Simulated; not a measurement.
# TaCo (Pm-3m): further runs

The runs below take TaCo through single point, equation of state, with HSE06.

All numbers are computed with an electronic-structure code; they aren't measurements. Logs are shortened: lines on timing, memory, paths and dates and some standing lists are left out, and cuts for length are marked.

**1. Starting point**

The structure is cubic, space group Pm-3m (No. 221). Conventional cell: a = 3.068 Å, b = 3.068 Å, c = 3.068 Å, α = 90.00°, β = 90.00°, γ = 90.00°. Ta (site symmetry m-3m) has 8 Co at 2.66 Å as nearest neighbours. Around Co (site symmetry m-3m) lie 8 Ta at 2.66 Å.

The cell comes from a database or a generator and needn't be the stable form of this composition.

**2. Single point, HSE06, collinear spin, ferromagnetic start, 13.58 Å³/atom (volume scaled by 0.94)**

Input file input:

```
crystal:
  lattice:
    - [3.0057610364, 0.0, 0.0]
    - [0.0, 3.0057610364, 0.0]
    - [0.0, 0.0, 3.0057610364]
  atoms:
    - { symbol: Ta, position: [0.0, 0.0, 0.0] }
    - { symbol: Co, position: [0.5, 0.5, 0.5], spin: 2.0 }
hamiltonian:
  xc: hse06
  pseudopotentials: { kind: paw }
magnetization:
  spin_polarized: true
kpoints:
  mp_grid: { grid: [6, 6, 6] }
scf:
  occupations: { method: fermi_dirac, width: 0.05 }
output:
  forces: true
  stress: true
  eigenvalues: true
```

Potentials or basis: built-in PAW.

Standard output:

```text
Warning: output.stress: scf.convergence.dr2_threshold = 1e-7 eV (the SCF's general default) is looser than the 2e-10 eV advised for a printed stress (1e-10 eV for each atom of the cell: 2). What an SCF threshold leaves in a stress goes as its square root, and in the free energy as the threshold itself, and one threshold admits the most on a small cell: of the crystals measured, under no hybrid functional and no lock of the moments, on runs that ended without the residual-converged pass, on stresses that held no estimate of that error, the worst erred by over 100 MPa in a component at 1e-7 eV an atom and by under 5 at 1e-10. Set scf.convergence.dr2_threshold to 2e-10 eV or tighter. The threshold is an SCF's pass mark: one that does not reach it within its budget of iterations ends unconverged, or closes short of it on a stop that the run arms, and scf.convergence.dr2_threshold's page says what that costs each kind of run
Warning: output.stress: scf.exx.energy_threshold = 1e-6 eV is looser than the 2e-8 eV advised for a stress under a hybrid functional (1e-8 eV for each atom of the cell: 2). Every SCF of the exchange loop can meet its threshold on dr2 while the loop round them stops early: no threshold on dr2 bounds what that leaves in the stress. Set scf.exx.energy_threshold to 2e-8 eV or tighter. The threshold is the loop's pass mark: a loop that does not reach it within its budget of cycles ends unconverged, and scf.exx.energy_threshold's page has the law
GPUs: using 1 of 1 available (devices: 1).
Engine: dft, x86_64-unknown-linux-gnu
Pseudopotentials: kind: paw
Pseudopotential: Ta, paw, valence charge 13, recommended cutoff 420 eV (normal), Ta.paw
Pseudopotential: Co, paw, valence charge 17, recommended cutoff 420 eV (normal), Co.paw
Functional definition: HSE06
  parameter a = 0.25
  parameter omega = 0.11/bohr
  exchange = pbe_x - a*pbe_x_sr(omega) + a*exact_x_sr(omega)
  correlation = pbe_c
device memory: the entry about to start is reckoned to put 0.8 GiB on a device that reports 36.7 GiB free (of which the cap on the GPU budget leaves the run 18.0 GiB)
GPU FFT provider: cuFFT
GPU libraries: cuBLAS 13.8.2, cuFFT 12.4.0, cuSOLVER 12.3.4
Crystal: 2 atoms, lattice volume = 27.156 Å³
Basis set: ecut = 420 eV, 515 PW (Γ), exchange–correlation on 48×48×48 points (8 copies of the dense FFT grid, shifted against one another)
Bands: 20, of which v1, the nominal top of the filled ones, is band 15 counted from 1 (14 counted from 0)
Symmetry: 48 space group operations
Space group: Pm-3m (ITA 221), of the structure as read, at distance tolerance 3.0e-5 Å
Magnetic group: BNS 221.92 (UNI 1594), of the structure as read, at distance tolerance 3.0e-5 Å
k-points: 20 of 216
Non-local potential: Ta, projectors of the file, l = 0: 3, l = 1: 2, l = 2: 2, l = 3: 1
Non-local potential: Co, projectors of the file, l = 0: 3, l = 1: 2, l = 2: 3, l = 3: 1
PAW form: soft (Blöchl's): semilocal exchange-correlation on the pseudo side does not see the compensation charge
PAW frozen core: Ta, regenerated for the run's functional, and the local potential with it (the file was generated under x = pbe(κ = 0.804, μ = 0.2195149727645171), c = pbe(β = 0.06672455060314922))
PAW frozen core: Co, regenerated for the run's functional, and the local potential with it (the file was generated under x = pbe(κ = 0.804, μ = 0.2195149727645171), c = pbe(β = 0.06672455060314922))
PAW one-centre angular grid: Ta, 590 points (default); XC on 64 Gauss nodes
PAW one-centre angular grid: Co, 590 points (default); XC on 64 Gauss nodes
Initial density: superposition of atomic densities (chi_scale 0.1, normalization cell)
Starting moments: Σ|m| = 2 μB on 1 of 2 sites
Initial wavefunctions: pseudopotential atomic-orbital guess
GPU buffer pool allocated for 13824 grid points (all kernels)
GPU transforms: local potential and band sums: pruned to the plane-wave sphere, on 24×24×24
[... 89 lines left out ...]
SCF 4 converged in 5 iterations: F = -15057.494026 eV  dr2 = 8.64e-10
  Residual-converged pass: ⟨swp⟩=2.1  Hψ=1090  notcnv=0  max |occ|·‖R‖ = 2.4e-6 eV (tolerance 2.4e-6 eV)  dr2=8.64e-10  dr2_m=9.59e-10  dr2_onsite=7.18e-10  max |Δocc| = 3.2e-14
hybrid outer 3: dexx = +9.953e-8 eV, tail = 5.57e-9 eV, Δε = 1.41e-3 eV (about 1.90e-4 eV left of the loop's levels), ΔF = 2.95e-29 eV/Å (tail 1.22e-29)
this state was not tested for a lower state beside it, because the functional holds exact exchange (a hybrid, or Hartree-Fock), whose exchange loop this test does not read (fock_operator); the stability check (scf.self_checks: high) cannot read this state: a pseudopotential is PAW: the check reads norm-conserving sets alone
hybrid SCF converged: 3 outer / 20 inner (+27 warm-up), last move |dexx| = 9.95e-8 eV, tail = 5.57e-9 eV
Magnetization: 1.9167 μB (15.9583 up, 14.0417 down)
Absolute magnetization: 2.0655 μB (∫|ρ↑−ρ↓|, with the PAW one-centre terms)
Spin contamination: 0.0956 ħ² per cell (⟨S²⟩ above its minimum at these occupations)
Per-site moments (μB) at R_I (Å): [(0.13703972789717528, 1.073764483781485), (1.8070249357383668, 1.073764483781485)]
Free energy (F): -15057.494026 eV
Frozen-core exchange: fock
Harris-Foulkes:  -15057.494026 eV  (|F-HF|=5.97e-10)
Internal energy: -15057.491953 eV  (E = F + TS)
E sigma→0 (E₀):  -15057.492989 eV
Entropy (-TS):   -0.002074 eV (-1.037 meV/atom)
Fermi energy:    20.443071 eV
--- Per-component energies (eV) ---
  E_band       = -385.572155
  E_kinetic    = 823.493485
  E_local      = -3610.452925  (includes V_loc(G=0)·N_el)
  E_nonlocal   = 474.806427
  E_hartree    = 1513.886993
  E_xc         = -302.010197
  E_vxc        = -325.656678  (∫ρ·V_xc dr)
  E_exx        = -120.959901  (= α·E_x^exact, valence–valence)
  E_paw        = -9870.947466  (= ΣΔE_a)
  E_vpaw       = -533.615406  (= ΣTr[D̂ρ^β])
  E_aug_tail   = 0.000347  (compensation charges beyond the density's cutoff)
  E_ewald      = -3961.745420
  E_core_change = -3.563293  (= ΣΔE_core)
  E_smearing   = -0.002074  (= −TS)
  E_closure    = -0.000000  (closes the sum)
  Σ components = -15057.494026   (vs F -15057.494026, Δ=1.82e-12)
--- Forces (eV/Å), atoms counted from 1 ---
  atom   1  Ta    -0.00000000     0.00000000     0.00000000
  atom   2  Co    -0.00000000    -0.00000000     0.00000000
  max |Σ_I F_I| component: 1.26e-29 eV/Å
--- Stress (GPa, compression-positive) ---
       18.576426       0.000000       0.000000
       -0.000000      18.576426       0.000000
        0.000000       0.000000      18.576426
  P = ⅓ Tr σ = 18.5764 GPa (185.764 kbar)
--- Band table (eV; the first three rows and the last of 40) ---
  k-point 0 ↑: bands = ["-82.2117", "-51.0994", "-43.9480", "-43.9480", "-43.9480", "-15.9973", "-15.9973", "-15.9973", "9.9994", "13.1727", "13.1727", "16.3736", "16.3736", "16.3736", "19.2438", "19.2438", "25.7490", "25.7490", "25.7490", "29.7325"]
  k-point 1 ↑: bands = ["-82.2114", "-51.0915", "-43.9524", "-43.9475", "-43.9475", "-16.1731", "-15.9872", "-15.9872", "10.7147", "13.4088", "13.5149", "16.3493", "16.3493", "16.4676", "19.0203", "19.4352", "24.0832", "24.0832", "25.6085", "27.9889"]
  k-point 2 ↑: bands = ["-82.2106", "-51.0757", "-43.9609", "-43.9463", "-43.9463", "-16.5115", "-15.9665", "-15.9665", "12.5050", "13.9634", "14.1601", "16.3265", "16.3265", "16.6627", "18.4815", "19.0365", "22.1549", "22.1549", "25.3202", "26.7366"]
  k-point 19 ↓: bands = ["-79.3966", "-50.9039", "-40.9595", "-40.9595", "-40.9595", "-16.3280", "-16.3280", "-16.3280", "16.4214", "16.4214", "16.4214", "17.0708", "17.0708", "17.0708", "23.2730", "23.2730", "27.2432", "27.6593", "27.6593", "30.1127"]
```

Run time: 39 s. Hardware: 1 × NVIDIA H100 80GB HBM3 with 2 threads of AMD EPYC 7R13 (Zen 3), shared host; peak memory 2.2 GiB.

What came out:

```yaml
Free_energy: -15057.4940 eV
Pressure: 18.6 GPa
Band_gap_on_the_k_mesh: none (metal or under the smearing width)
Net_moment: 1.92 μB per cell
Absolute_moment: 2.07 μB per cell
Site_moments: Ta +0.14; Co +1.81 μB
```

Caveat: the magnetic or orbital state may not be the lowest; the PAW data sets come from PBE, with cores solved anew for the run's functional, which leaves a small shift of forces and pressure; the thresholds are loose for stress.

**3. Single point, HSE06, collinear spin, ferromagnetic start, 13.87 Å³/atom (volume scaled by 0.96)**

input, as its differences from that of step 2:

```diff
@@ -2,5 +2,5 @@
   lattice:
-    - [3.0057610364, 0.0, 0.0]
-    - [0.0, 3.0057610364, 0.0]
-    - [0.0, 0.0, 3.0057610364]
+    - [3.0269290651, 0.0, 0.0]
+    - [0.0, 3.0269290651, 0.0]
+    - [0.0, 0.0, 3.0269290651]
   atoms:
```

Potentials or basis: built-in PAW.

Wall time 42 s (1 × NVIDIA H100 80GB HBM3 with 2 threads of AMD EPYC 7R13 (Zen 3), shared host); peak memory 2.2 GiB.

Results (log left out):

```
Free energy            : -15057.5504 eV
Pressure               : 12.7 GPa
Band gap on the k mesh : none (metal or under the smearing width)
Net moment             : 1.92 μB per cell
Absolute moment        : 2.08 μB per cell
Site moments           : Ta +0.13; Co +1.83 μB
```

Caveat: the magnetic or orbital state may not be the lowest; the PAW data sets come from PBE, with cores solved anew for the run's functional, which leaves a small shift of forces and pressure; the thresholds are loose for stress.

**4. Single point, HSE06, collinear spin, ferromagnetic start, 14.16 Å³/atom (volume scaled by 0.98)**

input, as its differences from that of step 3:

```diff
@@ -2,5 +2,5 @@
   lattice:
-    - [3.0269290651, 0.0, 0.0]
-    - [0.0, 3.0269290651, 0.0]
-    - [0.0, 0.0, 3.0269290651]
+    - [3.0478050976, 0.0, 0.0]
+    - [0.0, 3.0478050976, 0.0]
+    - [0.0, 0.0, 3.0478050976]
   atoms:
@@ -21 +21,5 @@
   eigenvalues: true
+  write_density: true
+  write_potential: true
+  elf: true
+  volumetric_format: npy
```

Wall time 42 s (1 × NVIDIA H100 80GB HBM3 with 2 threads of AMD EPYC 7R13 (Zen 3), shared host); peak memory 2.2 GiB.

Results (log left out):

| Property | Result |
| --- | --- |
| Free energy | -15057.5866 eV |
| Pressure | 7.4 GPa |
| Band gap on the k mesh | none (metal or under the smearing width) |
| Net moment | 1.92 μB per cell |
| Absolute moment | 2.10 μB per cell |
| Site moments | Ta +0.12; Co +1.84 μB |

Caveat: the magnetic or orbital state may not be the lowest; the PAW data sets come from PBE, with cores solved anew for the run's functional, which leaves a small shift of forces and pressure; the thresholds are loose for stress.

**5. Single point, HSE06, collinear spin, ferromagnetic start, 14.44 Å³/atom**

input, as its differences from that of step 4:

```diff
@@ -2,5 +2,5 @@
   lattice:
-    - [3.0478050976, 0.0, 0.0]
-    - [0.0, 3.0478050976, 0.0]
-    - [0.0, 0.0, 3.0478050976]
+    - [3.068399, 0.0, 0.0]
+    - [0.0, 3.068399, 0.0]
+    - [0.0, 0.0, 3.068399]
   atoms:
@@ -21,5 +21 @@
   eigenvalues: true
-  write_density: true
-  write_potential: true
-  elf: true
-  volumetric_format: npy
```

Wall time 41 s (1 × NVIDIA H100 80GB HBM3 with 2 threads of AMD EPYC 7R13 (Zen 3), shared host); peak memory 2.2 GiB.

The run converged. Its results:

- Free energy: -15057.6047 eV
- Pressure: 2.7 GPa
- Band gap on the k mesh: none (metal or under the smearing width)
- Net moment: 1.92 μB per cell
- Absolute moment: 2.12 μB per cell
- Site moments: Ta +0.11; Co +1.86 μB

Caveat: the magnetic or orbital state may not be the lowest; the PAW data sets come from PBE, with cores solved anew for the run's functional, which leaves a small shift of forces and pressure; the thresholds are loose for stress.

**6. Single point, HSE06, collinear spin, ferromagnetic start, 14.73 Å³/atom (volume scaled by 1.02)**

input, as its differences from that of step 5:

```diff
@@ -2,5 +2,5 @@
   lattice:
-    - [3.068399, 0.0, 0.0]
-    - [0.0, 3.068399, 0.0]
-    - [0.0, 0.0, 3.068399]
+    - [3.0887201154, 0.0, 0.0]
+    - [0.0, 3.0887201154, 0.0]
+    - [0.0, 0.0, 3.0887201154]
   atoms:
```

Potentials or basis: built-in PAW.

Run time: 40 s. Hardware: 1 × NVIDIA H100 80GB HBM3 with 2 threads of AMD EPYC 7R13 (Zen 3), shared host; peak memory 2.2 GiB.

Results (log left out):

```yaml
Free_energy: -15057.6066 eV
Pressure: -1.6 GPa
Band_gap_on_the_k_mesh: none (metal or under the smearing width)
Net_moment: 1.92 μB per cell
Absolute_moment: 2.14 μB per cell
Site_moments: Ta +0.10; Co +1.88 μB
```

Caveat: the magnetic or orbital state may not be the lowest; the PAW data sets come from PBE, with cores solved anew for the run's functional, which leaves a small shift of forces and pressure; the thresholds are loose for stress.

**7. Single point, HSE06, collinear spin, ferromagnetic start, 15.02 Å³/atom (volume scaled by 1.04)**

input, as its differences from that of step 6:

```diff
@@ -2,5 +2,5 @@
   lattice:
-    - [3.0887201154, 0.0, 0.0]
-    - [0.0, 3.0887201154, 0.0]
-    - [0.0, 0.0, 3.0887201154]
+    - [3.1087773015, 0.0, 0.0]
+    - [0.0, 3.1087773015, 0.0]
+    - [0.0, 0.0, 3.1087773015]
   atoms:
@@ -21 +21,5 @@
   eigenvalues: true
+  write_density: true
+  write_potential: true
+  elf: true
+  volumetric_format: npy
```

It took 43 s on 1 × NVIDIA H100 80GB HBM3 with 2 threads of AMD EPYC 7R13 (Zen 3), shared host; peak memory 2.2 GiB.

Results (log left out):

- Free energy: -15057.5943 eV
- Pressure: -5.2 GPa
- Band gap on the k mesh: none (metal or under the smearing width)
- Net moment: 1.93 μB per cell
- Absolute moment: 2.16 μB per cell
- Site moments: Ta +0.09; Co +1.90 μB

Caveat: the magnetic or orbital state may not be the lowest; the PAW data sets come from PBE, with cores solved anew for the run's functional, which leaves a small shift of forces and pressure; the thresholds are loose for stress.

**8. Single point, HSE06, collinear spin, ferromagnetic start, 15.31 Å³/atom (volume scaled by 1.06)**

input, as its differences from that of step 7:

```diff
@@ -2,5 +2,5 @@
   lattice:
-    - [3.1087773015, 0.0, 0.0]
-    - [0.0, 3.1087773015, 0.0]
-    - [0.0, 0.0, 3.1087773015]
+    - [3.1285789647, 0.0, 0.0]
+    - [0.0, 3.1285789647, 0.0]
+    - [0.0, 0.0, 3.1285789647]
   atoms:
@@ -21,5 +21 @@
   eigenvalues: true
-  write_density: true
-  write_potential: true
-  elf: true
-  volumetric_format: npy
```

Wall time 41 s (1 × NVIDIA H100 80GB HBM3 with 2 threads of AMD EPYC 7R13 (Zen 3), shared host); peak memory 2.2 GiB.

It converged, with:

* Free energy: -15057.5695 eV
* Pressure: -8.5 GPa
* Band gap on the k mesh: none (metal or under the smearing width)
* Net moment: 1.92 μB per cell
* Absolute moment: 2.19 μB per cell
* Site moments: Ta +0.08; Co +1.92 μB

Caveat: the magnetic or orbital state may not be the lowest; the PAW data sets come from PBE, with cores solved anew for the run's functional, which leaves a small shift of forces and pressure; the thresholds are loose for stress.

**9. Equation of state, HSE06, collinear spin, ferromagnetic start**

Potentials or basis: built-in PAW.

No new run: the results of the series are fitted here.

Results:

- Equilibrium volume: 14.63 Å³/atom
- Bulk modulus: 209 GPa
- Pressure derivative of the bulk modulus: 5.0

Energy against volume, from the lowest point:
```
volume (Å³/atom)  energy (meV/atom)
          13.578              56.27
          13.867              28.10
          14.156               9.99
          14.445               0.91
          14.733               0.00
          15.022               6.12
          15.311              18.53
```

Caveat: the magnetic or orbital state may not be the lowest; the PAW data sets were made with another functional, which shifts forces and pressure a little. The run has no spin-orbit coupling, so splittings on Ta are missing.
